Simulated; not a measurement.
# SiO2: relaxation and properties

This session takes SiO2 and sets out to find the equilibrium cell and compute bands, density of states and charges.

Computed with an electronic-structure code (DFT r2SCAN, scalar-relativistic, plane waves, PAW, unless a step's input says otherwise).

**1. Starting point**

Symmetry: P2_12_12_1, No. 19, orthorhombic system. Conventional cell: a = 7.090 Å, b = 7.220 Å, c = 7.300 Å, α = 90.00°, β = 90.00°, γ = 90.00°. Si (site symmetry 1) is surrounded by 4 O at 1.55 to 1.70 Å. Around Si (site symmetry 1) lie 4 O at 1.58 to 1.66 Å. O (site symmetry 1) is surrounded by 2 Si at 1.58 to 1.70 Å. Around O (site symmetry 1) lie 2 Si at 1.55 to 1.66 Å. Around O (site symmetry 1) lie 2 Si at 1.58 to 1.61 Å. Around O (site symmetry 1) lie 2 Si at 1.57 to 1.61 Å.

Coordinates:

```cif
data_structure
_symmetry_space_group_name_H-M 'P2_12_12_1'
_symmetry_Int_Tables_number 19
_cell_length_a 7.0900
_cell_length_b 7.2200
_cell_length_c 7.3000
_cell_angle_alpha 90.000
_cell_angle_beta 90.000
_cell_angle_gamma 90.000
_cell_volume 373.69
loop_
_atom_site_label
_atom_site_type_symbol
_atom_site_symmetry_multiplicity
_atom_site_Wyckoff_symbol
_atom_site_fract_x
_atom_site_fract_y
_atom_site_fract_z
_atom_site_occupancy
Si1 Si 4 a 0.47500 0.47300 0.46800 1
Si2 Si 4 a 0.72800 0.74100 0.73400 1
O1 O 4 a 0.60100 0.62500 0.59800 1
O2 O 4 a 0.09300 0.11500 0.68900 1
O3 O 4 a 0.10400 0.68500 0.09600 1
O4 O 4 a 0.69000 0.08000 0.12900 1
```

The structure comes from the Crystallography Open Database.

**2. Probe: one point at the start**

input.yaml

```yaml
crystal:
  lattice:
    - [7.09, 0.0, 0.0]
    - [0.0, 7.22, 0.0]
    - [0.0, 0.0, 7.3]
  atoms:
    - { symbol: Si, position: [0.475, 0.473, 0.468] }
    - { symbol: Si, position: [0.025, 0.527, 0.968] }
    - { symbol: Si, position: [0.525, 0.973, 0.032] }
    - { symbol: Si, position: [0.975, 0.027, 0.532] }
    - { symbol: Si, position: [0.728, 0.741, 0.734] }
    - { symbol: Si, position: [0.772, 0.259, 0.234] }
    - { symbol: Si, position: [0.272, 0.241, 0.766] }
    - { symbol: Si, position: [0.228, 0.759, 0.266] }
    - { symbol: O, position: [0.601, 0.625, 0.598] }
    - { symbol: O, position: [0.899, 0.375, 0.098] }
    - { symbol: O, position: [0.399, 0.125, 0.902] }
    - { symbol: O, position: [0.101, 0.875, 0.402] }
    - { symbol: O, position: [0.093, 0.115, 0.689] }
    - { symbol: O, position: [0.407, 0.885, 0.189] }
    - { symbol: O, position: [0.907, 0.615, 0.811] }
    - { symbol: O, position: [0.593, 0.385, 0.311] }
    - { symbol: O, position: [0.104, 0.685, 0.096] }
    - { symbol: O, position: [0.396, 0.315, 0.596] }
    - { symbol: O, position: [0.896, 0.185, 0.404] }
    - { symbol: O, position: [0.604, 0.815, 0.904] }
    - { symbol: O, position: [0.69, 0.08, 0.129] }
    - { symbol: O, position: [0.81, 0.92, 0.629] }
    - { symbol: O, position: [0.31, 0.58, 0.371] }
    - { symbol: O, position: [0.19, 0.42, 0.871] }
basis:
  ecutwfc: 500
kpoints:
  mp_grid: { grid: [4, 4, 4] }
hamiltonian:
  xc: r2scan
scf:
  occupations: { method: gaussian, width: 0.1 }
output:
  forces: true
  stress: true
  eigenvalues: true
```

Command:

```console
dft run input.yaml --threads 4 --pin off --max-ram 10240MiB --backend cpu --events-out ev --progress --plain --runs-dir out
```

Log, shortened:

```text
Warning: RAYON_NUM_THREADS=4 ignored (pool sized by the plan → 4); use --threads N
[...]
Pseudopotentials: kind: paw
Pseudopotential: Si, paw, valence charge 4, recommended cutoff 500 eV (meta_gga), Si.paw
Pseudopotential: O, paw, valence charge 6, recommended cutoff 500 eV (meta_gga), O.paw
Functional definition: r2SCAN
[...]
Crystal: 24 atoms, lattice volume = 373.686 Å³
Basis set: ecut = 500 eV, 9489 PW (Γ), exchange–correlation on 216×216×216 points (64 copies of the dense FFT grid, shifted against one another)
Bands: 88, of which v1, the nominal top of the filled ones, is band 64 counted from 1 (63 counted from 0)
Symmetry: 4 space group operations
[...]
E sigma→0 (E₀):  -14239.322213 eV
Fermi energy:    3.363941 eV
[...]
--- Forces (eV/Å), atoms counted from 1 ---
  atom   1  Si     1.20612715     2.02039986     2.16257575
  atom   2  Si    -1.20612715    -2.02039986     2.16257575
  atom   3  Si    -1.20612715     2.02039986    -2.16257575
  atom   4  Si     1.20612715    -2.02039986    -2.16257575
  atom   5  Si     0.90870625    -0.25707039     0.45419960
  atom   6  Si    -0.90870625     0.25707039     0.45419960
  atom   7  Si    -0.90870625    -0.25707039    -0.45419960
  atom   8  Si     0.90870625     0.25707039    -0.45419960
[...]
--- Stress (GPa, compression-positive) ---
        1.477728       0.000000      -0.000000
        0.000000      -0.100646      -0.000000
       -0.000000      -0.000000       1.891426
  P = ⅓ Tr σ = 1.0895 GPa (10.895 kbar)
--- Band table (eV; the first three rows and the last of 27) ---
[...]
```

Run time: 47 s. Hardware: 4 threads of Arm Neoverse V1, shared host; peak memory 1.9 GiB.

Read-out: pressure 1.1 GPa, largest force 3.41 eV/Å, gap on this mesh 6.24 eV. 

**3. Rough relaxation on the coarse mesh**

input.yaml: that of step 2 with these lines changed.

```diff
@@ -42 +42,6 @@
   eigenvalues: true
+relax:
+  adjacent_minimum: "off"
+  f_tol: 0.05
+  max_steps: 80
+  cell: { stress_tol: 0.5 }
```

Command:

```console
dft run input.yaml --threads 4 --pin off --max-ram 10240MiB --backend cpu --events-out ev --progress --plain --runs-dir out
```

Log:

```text
Warning: RAYON_NUM_THREADS=4 ignored (pool sized by the plan → 4); use --threads N
Engine: dft, aarch64-unknown-linux-gnu
[... 4 set-up lines as earlier in the session ...]
  parameter k0 = 0.174
  parameter k1 = 0.065
  parameter a1 = 4.9479
  exchange = r2scan_x(k0 = k0, k1 = k1, a1 = a1)
  correlation = r2scan_c
Crystal: 24 atoms, lattice volume = 373.686 Å³
Basis set: ecut = 500 eV, 9489 PW (Γ), exchange–correlation on 216×216×216 points (64 copies of the dense FFT grid, shifted against one another)
Bands: 88, of which v1, the nominal top of the filled ones, is band 64 counted from 1 (63 counted from 0)
[... 1 set-up line as earlier in the session ...]
Space group: P212121 (ITA 19), of the structure as read, at distance tolerance 7.2e-5 Å
k-points: 27 of 64 (time reversal used)
Non-local potential: Si, projectors of the file, l = 0: 2, l = 1: 2, l = 2: 2
Non-local potential: O, projectors of the file, l = 0: 2, l = 1: 2, l = 2: 1
PAW form: soft (Blöchl's): semilocal exchange-correlation on the pseudo side does not see the compensation charge
PAW frozen core: Si, regenerated for the run's functional (the file was generated under x = pbe(κ = 0.804, μ = 0.2195149727645171), c = pbe(β = 0.06672455060314922))
PAW frozen core: O, regenerated for the run's functional (the file was generated under x = pbe(κ = 0.804, μ = 0.2195149727645171), c = pbe(β = 0.06672455060314922))
PAW one-centre angular grid: Si, 302 points (default); XC on 160 Gauss nodes
PAW one-centre angular grid: O, 302 points (default); XC on 160 Gauss nodes
Initial density: superposition of atomic densities (neutral atoms: chi_scale 0, normalization atom), corrected by the library's trained network
Initial wavefunctions: pseudopotential atomic-orbital guess
Functional: x = r2scan, c = r2scan; τ floored in thin density (d = 2e-4 eV/Å³)
SCF iter   1: F=—  HF=-14238.655702 eV  |F-HF|=—  |Δ(HF+E_count)|=         —  Δρ=6.48e-3  dr2=1.52e-1  dr2_τ=2.16e0  ethr=1.77e-3  ⟨swp⟩=6.9  Hψ=12288  notcnv=0  defer=123
preconditioner: auto → Resta (q_TF=auto, 2.282 Å⁻¹)  ε∞=2.5  [insulator: Δε(μ)=6.284 eV  Ē_g=17.767 eV  σ=0.100 eV  W_gap=1.00  n_scr=80 (ndim 8)  ℏωp=21.7 eV  f_vac=0.278  D(μ)=0.00/eV (n_scr^D=0)  ε∞_Penn≈2.5]
SCF iter   2: F=—  HF=-14239.326491 eV  |F-HF|=—  |Δ(HF+E_count)|=   6.71e-1  Δρ=4.24e-3  dr2=4.23e-2  dr2_τ=3.52e-3  ethr=1.19e-4  ⟨swp⟩=2.0  Hψ=4623  notcnv=0  defer=507
SCF iter   3: F=—  HF=-14239.321606 eV  |F-HF|=—  |Δ(HF+E_count)|=   4.89e-3  Δρ=5.14e-4  dr2=8.56e-4  dr2_τ=3.88e-4  ethr=3.30e-5  ⟨swp⟩=3.0  Hψ=3795  notcnv=0  defer=507
SCF iter   4: F=—  HF=-14239.321739 eV  |F-HF|=—  |Δ(HF+E_count)|=   1.34e-4  Δρ=1.76e-4  dr2=5.66e-5  dr2_τ=8.39e-6  ethr=6.68e-7  ⟨swp⟩=2.0  Hψ=3597  notcnv=0  defer=507
SCF iter   5: F=—  HF=-14239.322212 eV  |F-HF|=—  |Δ(HF+E_count)|=   4.73e-4  Δρ=7.83e-5  dr2=1.67e-5  dr2_τ=2.36e-6  ethr=4.42e-8  ⟨swp⟩=2.0  Hψ=3581  notcnv=0  defer=507
SCF iter   6: F=—  HF=-14239.322213 eV  |F-HF|=—  |Δ(HF+E_count)|=   5.98e-7  Δρ=2.69e-5  dr2=2.66e-6  dr2_τ=6.58e-8  ethr=1.30e-8  ⟨swp⟩=2.0  Hψ=3088  notcnv=0  defer=507
SCF iter   7: F=—  HF=-14239.322213 eV  |F-HF|=—  |Δ(HF+E_count)|=   5.38e-7  Δρ=6.67e-6  dr2=1.48e-7  dr2_τ=9.89e-9  ethr=2.08e-9  ⟨swp⟩=2.0  Hψ=3591  notcnv=0  defer=507
SCF iter   8: F=-14239.322213 eV  HF=-14239.322213 eV  |F-HF|=4.51e-9  |Δ(HF+E_count)|=   6.09e-8  Δρ=2.77e-6  dr2=2.64e-8  dr2_τ=8.94e-10  ethr=7.81e-11  ⟨swp⟩=14.5  Hψ=13437  notcnv=0
SCF 1 converged in 8 iterations: F = -14239.322213 eV  dr2 = 2.64e-8
relax step   1: F+E_penalty+E_count = -14239.32221314 eV  Δ(F+E_penalty+E_count) = +0.000e0 eV  max|allowed force component| = 2.550e0 eV/Å  Δτ_max = 0.0000 Å  P = +1.090 GPa  Ω = 373.686 Å³  (8 SCF iters, dr2 threshold 1.00e-7 eV, accepted)
[... from here on, the SCF cycles and remarks between the steps are left out ...]
relax step   2: F+E_penalty+E_count = -14239.99451264 eV  Δ(F+E_penalty+E_count) = -6.723e-1 eV  max|allowed force component| = 1.522e0 eV/Å  Δτ_max = 0.0397 Å  P = +0.303 GPa  Ω = 372.342 Å³  energy of the carried Pulay correction = +4.422e-4 eV  (6 SCF iters, dr2 threshold 2.40e-6 eV, accepted)
relax step   3: F+E_penalty+E_count = -14240.49976894 eV  Δ(F+E_penalty+E_count) = -5.053e-1 eV  max|allowed force component| = 1.055e-1 eV/Å  Δτ_max = 0.0871 Å  P = -0.205 GPa  Ω = 364.981 Å³  energy of the carried Pulay correction = +2.893e-3 eV  (7 SCF iters, dr2 threshold 2.40e-6 eV, accepted)
relax step   4: F+E_penalty+E_count = -14240.52002755 eV  Δ(F+E_penalty+E_count) = -2.026e-2 eV  max|allowed force component| = 1.566e-2 eV/Å  Δτ_max = 0.0907 Å  P = +0.038 GPa  Ω = 360.588 Å³  energy of the carried Pulay correction = +4.380e-3 eV  (7 SCF iters, dr2 threshold 6.95e-7 eV, accepted)
relax step   5: F+E_penalty+E_count = -14240.51198012 eV  Δ(F+E_penalty+E_count) = +8.047e-3 eV  max|allowed force component| = 2.456e-1 eV/Å  Δτ_max = 0.1952 Å  P = -2.045 GPa  Ω = 352.267 Å³  energy of the carried Pulay correction = +7.245e-3 eV  (9 SCF iters, rejected (line search))
relax step   6: F+E_penalty+E_count = -14240.53698172 eV  Δ(F+E_penalty+E_count) = -1.695e-2 eV  max|allowed force component| = 6.111e-2 eV/Å  Δτ_max = 0.0784 Å  P = +0.186 GPa  Ω = 355.542 Å³  energy of the carried Pulay correction = +6.109e-3 eV  (9 SCF iters, accepted)
relax step   7: F+E_penalty+E_count = -14240.55201355 eV  Δ(F+E_penalty+E_count) = -1.503e-2 eV  max|allowed force component| = 8.609e-2 eV/Å  Δτ_max = 0.0985 Å  P = -0.603 GPa  Ω = 350.550 Å³  energy of the carried Pulay correction = +7.844e-3 eV  (8 SCF iters, dr2 threshold 2.33e-7 eV, accepted)
relax step   8: F+E_penalty+E_count = -14240.55712701 eV  Δ(F+E_penalty+E_count) = -5.113e-3 eV  max|allowed force component| = 1.282e-1 eV/Å  Δτ_max = 0.0732 Å  P = -0.642 GPa  Ω = 344.663 Å³  energy of the carried Pulay correction = +9.921e-3 eV  (7 SCF iters, dr2 threshold 1.26e-6 eV, accepted)
relax step   9: F+E_penalty+E_count = -14240.56754039 eV  Δ(F+E_penalty+E_count) = -1.041e-2 eV  max|allowed force component| = 6.289e-2 eV/Å  Δτ_max = 0.0147 Å  P = +0.006 GPa  Ω = 344.475 Å³  energy of the carried Pulay correction = +9.988e-3 eV  (6 SCF iters, dr2 threshold 1.66e-6 eV, accepted)
relax step  10: F+E_penalty+E_count = -14240.60756276 eV  Δ(F+E_penalty+E_count) = -4.002e-2 eV  max|allowed force component| = 1.539e-2 eV/Å  Δτ_max = 0.1728 Å  P = +0.029 GPa  Ω = 345.565 Å³  energy of the carried Pulay correction = +9.600e-3 eV  (8 SCF iters, dr2 threshold 2.47e-7 eV, accepted)
relax step  11: F+E_penalty+E_count = -14240.56584734 eV  Δ(F+E_penalty+E_count) = +4.172e-2 eV  max|allowed force component| = 3.222e-1 eV/Å  Δτ_max = 0.1951 Å  P = -2.447 GPa  Ω = 342.127 Å³  energy of the carried Pulay correction = +1.083e-2 eV  (9 SCF iters, rejected (line search))
relax step  12: F+E_penalty+E_count = -14240.61555408 eV  Δ(F+E_penalty+E_count) = -7.991e-3 eV  max|allowed force component| = 8.824e-2 eV/Å  Δτ_max = 0.0696 Å  P = +0.103 GPa  Ω = 345.546 Å³  energy of the carried Pulay correction = +9.607e-3 eV  (9 SCF iters, accepted)
relax step  13: F+E_penalty+E_count = -14240.62157253 eV  Δ(F+E_penalty+E_count) = -6.018e-3 eV  max|allowed force component| = 9.642e-2 eV/Å  Δτ_max = 0.0983 Å  P = -0.404 GPa  Ω = 343.727 Å³  energy of the carried Pulay correction = +1.025e-2 eV  (8 SCF iters, dr2 threshold 4.87e-7 eV, accepted)
relax step  14: F+E_penalty+E_count = -14240.62475131 eV  Δ(F+E_penalty+E_count) = -3.179e-3 eV  max|allowed force component| = 3.907e-2 eV/Å  Δτ_max = 0.0143 Å  P = +0.298 GPa  Ω = 341.008 Å³  energy of the carried Pulay correction = +1.123e-2 eV  (6 SCF iters, dr2 threshold 8.27e-7 eV, accepted)
relax step  15: F+E_penalty+E_count = -14240.60949092 eV  Δ(F+E_penalty+E_count) = +1.526e-2 eV  max|allowed force component| = 3.912e-2 eV/Å  Δτ_max = 0.0000 Å  P = +0.336 GPa  Ω = 341.008 Å³  stress off target by 4.63e-1 GPa  SCF on the basis re-selected at this cell (its energy is not comparable with the rows above)  (4 SCF iters)
basis re-selected at this cell: Δ(F+E_penalty+E_count) = +1.526e-2 eV, ΔP = +0.037 GPa vs the last step (what re-selecting the basis moved, of the pressure what is left beyond the Pulay correction that the steps carried, after the strain that the cell walked since its last selection, with what the two solves' SCF thresholds leave and, on support functions, any second-order correction that the steps lacked; it is no measure of the basis error at this ecutwfc). This SCF's stress stands 4.63e-1 GPa from its target on what of the cell is left free (relax.cell.stress_tol is 5.00e-1 GPa) and its largest allowed force component is 3.91e-2 eV/Å (relax.f_tol is 5.00e-2 eV/Å): within both
SCF converged after 4 iterations
Free energy (F): -14240.609491 eV
Harris-Foulkes:  -14240.609491 eV  (|F-HF|=1.19e-8)
Internal energy: -14240.609491 eV  (E = F + TS)
E sigma→0 (E₀):  -14240.609491 eV
Fermi energy:    4.188317 eV
--- Per-component energies (eV) ---
  E_band       = -792.878939
  E_kinetic    = 3241.823243
  E_local      = -8930.681738  (includes V_loc(G=0)·N_el)
  E_nonlocal   = 944.372083
  E_hartree    = 3286.850341
  E_xc         = -1600.651582
  E_vxc        = -2119.357217  (∫ρ·V_xc dr)
  E_paw        = -6735.341514  (= ΣΔE_a)
  E_vpaw       = -636.604566  (= ΣTr[D̂ρ^β])
  E_aug_tail   = 0.016995  (compensation charges beyond the density's cutoff)
  E_vtau       = 133.854898  (kinetic-family band-sum trace: ∫τ·v_τ [+ j·A + Jᵃ·Aᵃ] dr)
  E_ewald      = -4445.874800
  E_core_change = -1.122519  (= ΣΔE_core)
  E_smearing   = -0.000000  (= −TS)
  E_closure    = -0.000000  (closes the sum)
  Σ components = -14240.609491   (vs F -14240.609491, Δ=0.00e0)
--- Forces (eV/Å), atoms counted from 1 ---
  atom   1  Si    -0.03897501     0.01163928    -0.00477608
  atom   2  Si     0.03897501    -0.01163928    -0.00477608
  atom   3  Si     0.03897501     0.01163928     0.00477608
  atom   4  Si    -0.03897501    -0.01163928     0.00477608
  atom   5  Si    -0.00115998     0.03633700    -0.01042321
  atom   6  Si     0.00115998    -0.03633700    -0.01042321
  atom   7  Si     0.00115998     0.03633700     0.01042321
  atom   8  Si    -0.00115998    -0.03633700     0.01042321
  atom   9  O     -0.01015355     0.01042357    -0.00299108
  atom  10  O      0.01015355    -0.01042357    -0.00299108
  atom  11  O      0.01015355     0.01042357     0.00299108
  atom  12  O     -0.01015355    -0.01042357     0.00299108
  atom  13  O     -0.00432855    -0.03911959    -0.00641092
  atom  14  O      0.00432855     0.03911959    -0.00641092
  atom  15  O      0.00432855    -0.03911959     0.00641092
  atom  16  O     -0.00432855     0.03911959     0.00641092
  atom  17  O     -0.00973090     0.03553130    -0.00094201
  atom  18  O      0.00973090    -0.03553130    -0.00094201
  atom  19  O      0.00973090     0.03553130     0.00094201
  atom  20  O     -0.00973090    -0.03553130     0.00094201
  atom  21  O     -0.03061593    -0.03776515    -0.00184164
  atom  22  O      0.03061593     0.03776515    -0.00184164
  atom  23  O      0.03061593    -0.03776515     0.00184164
  atom  24  O     -0.03061593     0.03776515     0.00184164
  max |Σ_I F_I| component: 2.78e-17 eV/Å
--- Stress (GPa, compression-positive) ---
        0.274394       0.000000       0.000000
        0.000000       0.463376       0.000000
        0.000000       0.000000       0.269594
  P = ⅓ Tr σ = 0.3358 GPa (3.358 kbar)
--- Band table (eV; the first three rows and the last of 27) ---
  k-point 0: bands = ["-19.4330", "-18.5279", "-18.5268", "-18.5027", "-18.5011", "-18.4820", "-18.4809", "-17.4124", "-17.4121", "-17.3975", "-17.3971", "-17.3906", "-17.3440", "-17.3395", "-17.3319", "-17.3317", "-8.5298", "-6.5509", "-6.5501", "-6.4310", "-6.4301", "-6.4297", "-6.4290", "-4.8530", "-4.7325", "-4.7320", "-4.2241", "-4.1245", "-4.1240", "-4.0641", "-3.9751", "-3.9745", "-2.0544", "-2.0537", "-2.0240", "-1.9897", "-1.9892", "-1.8706", "-1.8705", "-1.5186", "-1.5184", "-1.4135", "-1.3180", "-1.2804", "-1.2801", "-1.0073", "-0.7805", "-0.7627", "-0.7623", "-0.3600", "-0.3583", "-0.3345", "-0.3334", "-0.3165", "-0.3152", "-0.2869", "0.3110", "0.4098", "0.4104", "0.4674", "0.4675", "0.6894", "0.6894", "1.0062", "7.3705", "10.4791", "10.4801", "10.6543", "10.6556", "10.6653", "10.6689", "11.1827", "11.1843", "11.5972", "11.6170", "11.6186", "12.0641", "12.0679", "12.1149", "12.9301", "13.0197", "13.0234", "13.2259", "13.2300", "13.3459", "13.3530", "13.3852", "13.6383"]
[... 3 lines left out ...]
--- Relaxed structure (14 steps of the walk, 12 accepted, 1 SCFs on fresh bases) ---
  F+E_penalty+E_count = -14240.60949092 eV   max|allowed force component| = 3.912e-2 eV/Å   (the final SCF, on the basis selected at the relaxed cell)
  cell:  # Å, volume = 341.0079 Å³
    - [7.032367234010606, 5.5391899182322174e-33, 1.7597040800797238e-17]
    - [5.640754754532667e-33, 6.894858820825054, -5.1158930821857766e-33]
    - [1.8118250753994335e-17, -5.172578878110273e-33, 7.032950411994131]
  atoms:
    - { symbol: Si, position: [0.4999100730599268, 0.5001016691058889, 0.4466687234898426] }
    - { symbol: Si, position: [8.992694007304952e-5, 0.49989833089411106, 0.9466687234898424] }
    - { symbol: Si, position: [0.5000899269400731, 1.000101669105889, 0.05333127651015745] }
    - { symbol: Si, position: [0.9999100730599267, -0.00010166910588898026, 0.5533312765101573] }
    - { symbol: Si, position: [0.6966585277072064, 0.7496226591765197, 0.7502226326278691] }
    - { symbol: Si, position: [0.8033414722927937, 0.2503773408234804, 0.2502226326278694] }
    - { symbol: Si, position: [0.3033414722927936, 0.24962265917651957, 0.7497773673721309] }
    - { symbol: Si, position: [0.19665852770720646, 0.7503773408234804, 0.24977736737213063] }
    - { symbol: O, position: [0.5633882175456094, 0.6819594404357627, 0.5760500305807655] }
    - { symbol: O, position: [0.9366117824543907, 0.31804055956423744, 0.07605003058076583] }
    - { symbol: O, position: [0.4366117824543905, 0.18195944043576254, 0.9239499694192344] }
    - { symbol: O, position: [0.06338821754560954, 0.8180405595642375, 0.4239499694192341] }
    - { symbol: O, position: [0.17412506051739426, 0.06764300737028894, 0.6865607003604169] }
    - { symbol: O, position: [0.3258749394826057, 0.932356992629711, 0.18656070036041694] }
    - { symbol: O, position: [0.8258749394826056, 0.567643007370289, 0.8134392996395828] }
    - { symbol: O, position: [0.6741250605173945, 0.4323569926297111, 0.31343929963958295] }
    - { symbol: O, position: [0.06390178919649572, 0.6821476238450498, 0.07537418950020688] }
    - { symbol: O, position: [0.43609821080350425, 0.3178523761549501, 0.5753741895002069] }
    - { symbol: O, position: [0.9360982108035042, 0.18214762384504984, 0.4246258104997932] }
    - { symbol: O, position: [0.5639017891964958, 0.8178523761549502, 0.9246258104997931] }
    - { symbol: O, position: [0.6745047158029538, 0.06830730290552846, 0.1862361967252581] }
    - { symbol: O, position: [0.8254952841970463, 0.9316926970944717, 0.6862361967252582] }
    - { symbol: O, position: [0.3254952841970464, 0.5683073029055284, 0.3137638032747419] }
    - { symbol: O, position: [0.1745047158029537, 0.43169269709447156, 0.8137638032747417] }
```

It took 15 min on 4 threads of Arm Neoverse V1, shared host; peak memory 2.1 GiB.

The steps of the relaxation:

| step | energy from step 1 (eV/cell) | largest force component (eV/Å) | pressure (GPa) | volume (Å³) |
| --- | --- | --- | --- | --- |
| 1 | 0.0000 | 2.5503 | 1.09 | 373.69 |
| 2 | -0.6723 | 1.5217 | 0.30 | 372.34 |
| 3 | -1.1776 | 0.1055 | -0.21 | 364.98 |
| 4 | -1.1978 | 0.0157 | 0.04 | 360.59 |
| 5 | -1.1898 | 0.2456 | -2.04 | 352.27 |
| 6 | -1.2148 | 0.0611 | 0.19 | 355.54 |
| 7 | -1.2298 | 0.0861 | -0.60 | 350.55 |
| 8 | -1.2349 | 0.1282 | -0.64 | 344.66 |
| 9 | -1.2453 | 0.0629 | 0.01 | 344.47 |
| 10 | -1.2854 | 0.0154 | 0.03 | 345.56 |
| 11 | -1.2436 | 0.3222 | -2.45 | 342.13 |
| 12 | -1.2933 | 0.0882 | 0.10 | 345.55 |
| 13 | -1.2994 | 0.0964 | -0.40 | 343.73 |
| 14 | -1.3025 | 0.0391 | 0.30 | 341.01 |
| 15 | -1.2873 | 0.0391 | 0.34 | 341.01 |

Step 1 is the start. Step 15 repeats the geometry before it on a plane-wave basis chosen anew for that cell, so its energy need not be comparable with the rows above. Steps 5, 11 were tried and not accepted.

|  | before | after | change |
| --- | --- | --- | --- |
| a (Å) | 7.090 | 7.032 | -0.8 % |
| b (Å) | 7.220 | 6.895 | -4.5 % |
| c (Å) | 7.300 | 7.033 | -3.7 % |
| volume (Å³/atom) | 15.57 | 14.21 | -8.7 % |
| shortest distance (Å) | 1.555 | 1.611 | +3.6 % |
| space group (0.01 Å) | P2_12_12_1 | P4_12_12 | changed |

The run keeps the 4 symmetry operations of the start, so it could not have lowered the symmetry.

(Continued in part 2 of 3.)
